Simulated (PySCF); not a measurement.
# Solver options tried on Ca³⁺

Aim: find out which solver settings change the answer for Ca³⁺.

Computed with PySCF 2.14.0. Level: each script names its method and basis.

4 further runs of the same task are left out: 4 that didn't finish.

## 1. The atom

Ca³⁺: 1 atom, charge 3, spin multiplicity 2.

## 2. The run that the others are compared with

input.py

```python
from pyscf import gto, dft

mol = gto.M(
    atom='Ca 0 0 0',
    basis='lanl2dz',
    ecp={'Ca': 'lanl2dz'},
    charge=3,
    spin=1,
    verbose=4,
)
mf = dft.UKS(mol, xc='lc_wpbe')
mf.kernel()
mf.dip_moment()
print('orbital energies (hartree):', [e[max(0, n-3):n+3].round(4) for e, n in zip(mf.mo_energy, mol.nelec)])
```

The run is started by

```
> OMP_NUM_THREADS=1 python input.py
```

The log of this run is left out.

Base result: E(SCF) = -33.985393 Eh, 6 cycles, ⟨S²⟩ = 0.750.

## 3. DIIS space 2

Run 1 changes DIIS space: default → 2.

input.py, as its differences from that of step 2:

```diff
@@ -11,2 +11,3 @@
 mf = dft.UKS(mol, xc='lc_wpbe')
+mf.diis_space = 2
 mf.kernel()
```

The run is started by

```
> OMP_NUM_THREADS=1 python input.py
```

Log:

```text
PySCF version 2.14.0

[INPUT] verbose = 4
[INPUT] num. atoms = 1
[INPUT] num. electrons = 7
[INPUT] charge = 3
[INPUT] spin (= nelec alpha-beta = 2S) = 1
[INPUT] symmetry False subgroup None
[INPUT] Mole.unit = angstrom
[INPUT] Symbol           X                Y                Z      unit          X                Y                Z       unit  Magmom
[INPUT]  1 Ca     0.000000000000   0.000000000000   0.000000000000 AA    0.000000000000   0.000000000000   0.000000000000 Bohr   0.0

nuclear repulsion = 0
number of shells = 5
number of NR pGTOs = 20
number of NR cGTOs = 12
basis = lanl2dz
ecp = {'Ca': 'lanl2dz'}

******** <class 'pyscf.dft.uks.UKS'> ********
method = UKS
initial guess = minao
damping factor = 0
level_shift factor = 0
DIIS = <class 'pyscf.scf.diis.CDIIS'>
diis_start_cycle = 1
diis_space = 2
diis_damp = 0
SCF conv_tol = 1e-09
SCF conv_tol_grad = None
SCF max_cycles = 50
direct_scf = True
direct_scf_tol = 1e-13
number electrons alpha = 4  beta = 3
XC library pyscf.dft.libxc version 7.0.0
    S. Lehtola, C. Steigemann, M. J.T. Oliveira, and M. A.L. Marques.,  SoftwareX 7, 1–5 (2018)
XC functionals = lc_wpbe
    O. A. Vydrov and G. E. Scuseria.,  J. Chem. Phys. 125, 234109 (2006)
radial grids:
    Treutler-Ahlrichs [JCP 102, 346 (1995); DOI:10.1063/1.469408] (M4) radial grids

becke partition: Becke, JCP 88, 2547 (1988); DOI:10.1063/1.454033
pruning grids: <function nwchem_prune>
grids dens level: 3
symmetrized grids: False
atomic radii adjust function: <function treutler_atomic_radii_adjust>
small_rho_cutoff = 0
Set gradient conv threshold to 3.16228e-05
tot grids = 20424
init E= -38.5174878446913
[... the frontier-level lines of each cycle are left out ...]

cycle= 1 E= -33.5445307146505  delta_E= 4.97  |g|= 0.941  |ddm|= 1.96
cycle= 2 E= -33.9836188796421  delta_E= -0.439  |g|= 0.0598  |ddm|= 1.11
cycle= 3 E= -33.9853848874741  delta_E= -0.00177  |g|= 0.00384  |ddm|= 0.076
cycle= 4 E= -33.9853925924289  delta_E= -7.7e-06  |g|= 7.45e-05  |ddm|= 0.00476
cycle= 5 E= -33.985392595148  delta_E= -2.72e-09  |g|= 8e-06  |ddm|= 6.84e-05
cycle= 6 E= -33.9853925952083  delta_E= -6.03e-11  |g|= 2.34e-06  |ddm|= 1.29e-05
Extra cycle  E= -33.9853925952357  delta_E= -2.73e-11  |g|= 2.29e-06  |ddm|= 8.68e-06
converged SCF energy = -33.9853925952357  <S^2> = 0.75001289  2S+1 = 2.0000129

WARN: System has nonzero charge 3; the dipole moment is origin-dependent.
Location of origin: [0. 0. 0.]

Dipole moment(X, Y, Z, Debye):  0.00000,  0.00000,  0.00000
orbital energies (hartree): [array([-2.5296, -2.4388, -2.4388, -0.698 , -0.5927, -0.5804]), array([-3.1249, -2.4124, -2.4124, -2.029 , -0.6937, -0.5857])]
```

Wall time 0.97 s (1 thread of Arm Neoverse V1, shared host).

Outcome: E(SCF) = -33.985393 Eh (no change), 6 cycles, ⟨S²⟩ = 0.750.

## 4. Level shift 1 hartree

Run 2 changes level shift: none → 1 hartree.

input.py, as its differences from that of step 2:

```diff
@@ -11,2 +11,3 @@
 mf = dft.UKS(mol, xc='lc_wpbe')
+mf.level_shift = 1.0
 mf.kernel()
```

The run is started by

```
> OMP_NUM_THREADS=1 python input.py
```

Log:

```text
[... 23 set-up lines left out, the same as in an earlier log ...]
level_shift factor = 1.0
[... 2 set-up lines left out, the same as in an earlier log ...]
diis_space = 8
[... 22 set-up lines left out, the same as in an earlier log ...]
init E= -38.5174878446913
[... the frontier-level lines of each cycle are left out ...]

cycle= 1 E= -33.8350953735526  delta_E= 4.68  |g|= 0.539  |ddm|=  1.8
cycle= 2 E= -33.9634127557445  delta_E= -0.128  |g|= 0.203  |ddm|= 0.407
cycle= 3 E= -33.9828163409888  delta_E= -0.0194  |g|= 0.0679  |ddm|= 0.171
cycle= 4 E= -33.9850631424063  delta_E= -0.00225  |g|= 0.024  |ddm|= 0.0563
cycle= 5 E= -33.9853561762952  delta_E= -0.000293  |g|= 0.00795  |ddm|= 0.0208
cycle= 6 E= -33.985388533274  delta_E= -3.24e-05  |g|= 0.0027  |ddm|= 0.00678
cycle= 7 E= -33.9853922947989  delta_E= -3.76e-06  |g|= 0.000932  |ddm|= 0.00228
cycle= 8 E= -33.9853927446338  delta_E= -4.5e-07  |g|= 0.000321  |ddm|= 0.000782
cycle= 9 E= -33.9853927982127  delta_E= -5.36e-08  |g|= 0.000111  |ddm|= 0.000266
cycle= 10 E= -33.9853928046928  delta_E= -6.48e-09  |g|= 3.88e-05  |ddm|= 9.15e-05
cycle= 11 E= -33.9853928054942  delta_E= -8.01e-10  |g|= 1.39e-05  |ddm|= 3.17e-05
Extra cycle  E= -33.9853928056647  delta_E= -1.7e-10  |g|= 3.72e-06  |ddm|= 1.98e-05
converged SCF energy = -33.9853928056647  <S^2> = 0.75001289  2S+1 = 2.0000129

WARN: System has nonzero charge 3; the dipole moment is origin-dependent.
Location of origin: [0. 0. 0.]

Dipole moment(X, Y, Z, Debye):  0.00000,  0.00000,  0.00000
orbital energies (hartree): [array([-2.5296, -2.4388, -2.4388, -0.698 , -0.5927, -0.5804]), array([-3.1249, -2.4124, -2.4124, -2.029 , -0.6937, -0.5857])]
```

Run time: 1.2 s. Hardware: 1 thread of Arm Neoverse V1, shared host.

Result: E(SCF) = -33.985393 Eh (no change), 11 cycles, ⟨S²⟩ = 0.750.

## 5. Comparison

```
                  run  E(SCF) (hartree)  from base (eV)  cycles  gap, α spin (eV)
                 base        -33.985393               0       6             47.37
         DIIS space 2        -33.985393          0.0000       6             47.37
level shift 1 hartree        -33.985393          0.0000      11             47.37
```

Wall time on 1 thread of Arm Neoverse V1, shared host, start-up included: base 1 s; DIIS space 2 0.97 s; level shift 1 hartree 1.2 s.

Distance from each run's final energy (log10 hartree) by cycle:

```
                  run  cycle 1  cycle 2  cycle 3  cycle 5  cycle 8  cycle 12
                 base     -0.4     -2.8     -5.1    -10.2     done      done
         DIIS space 2     -0.4     -2.8     -5.1    -10.1     done      done
level shift 1 hartree     -0.8     -1.7     -2.6     -4.4     -7.2      done
```

What this shows: With DIIS space 2 or level shift 1 hartree the SCF ends at the base energy. The base needs 6 cycles and the run with level shift 1 hartree needs 11.
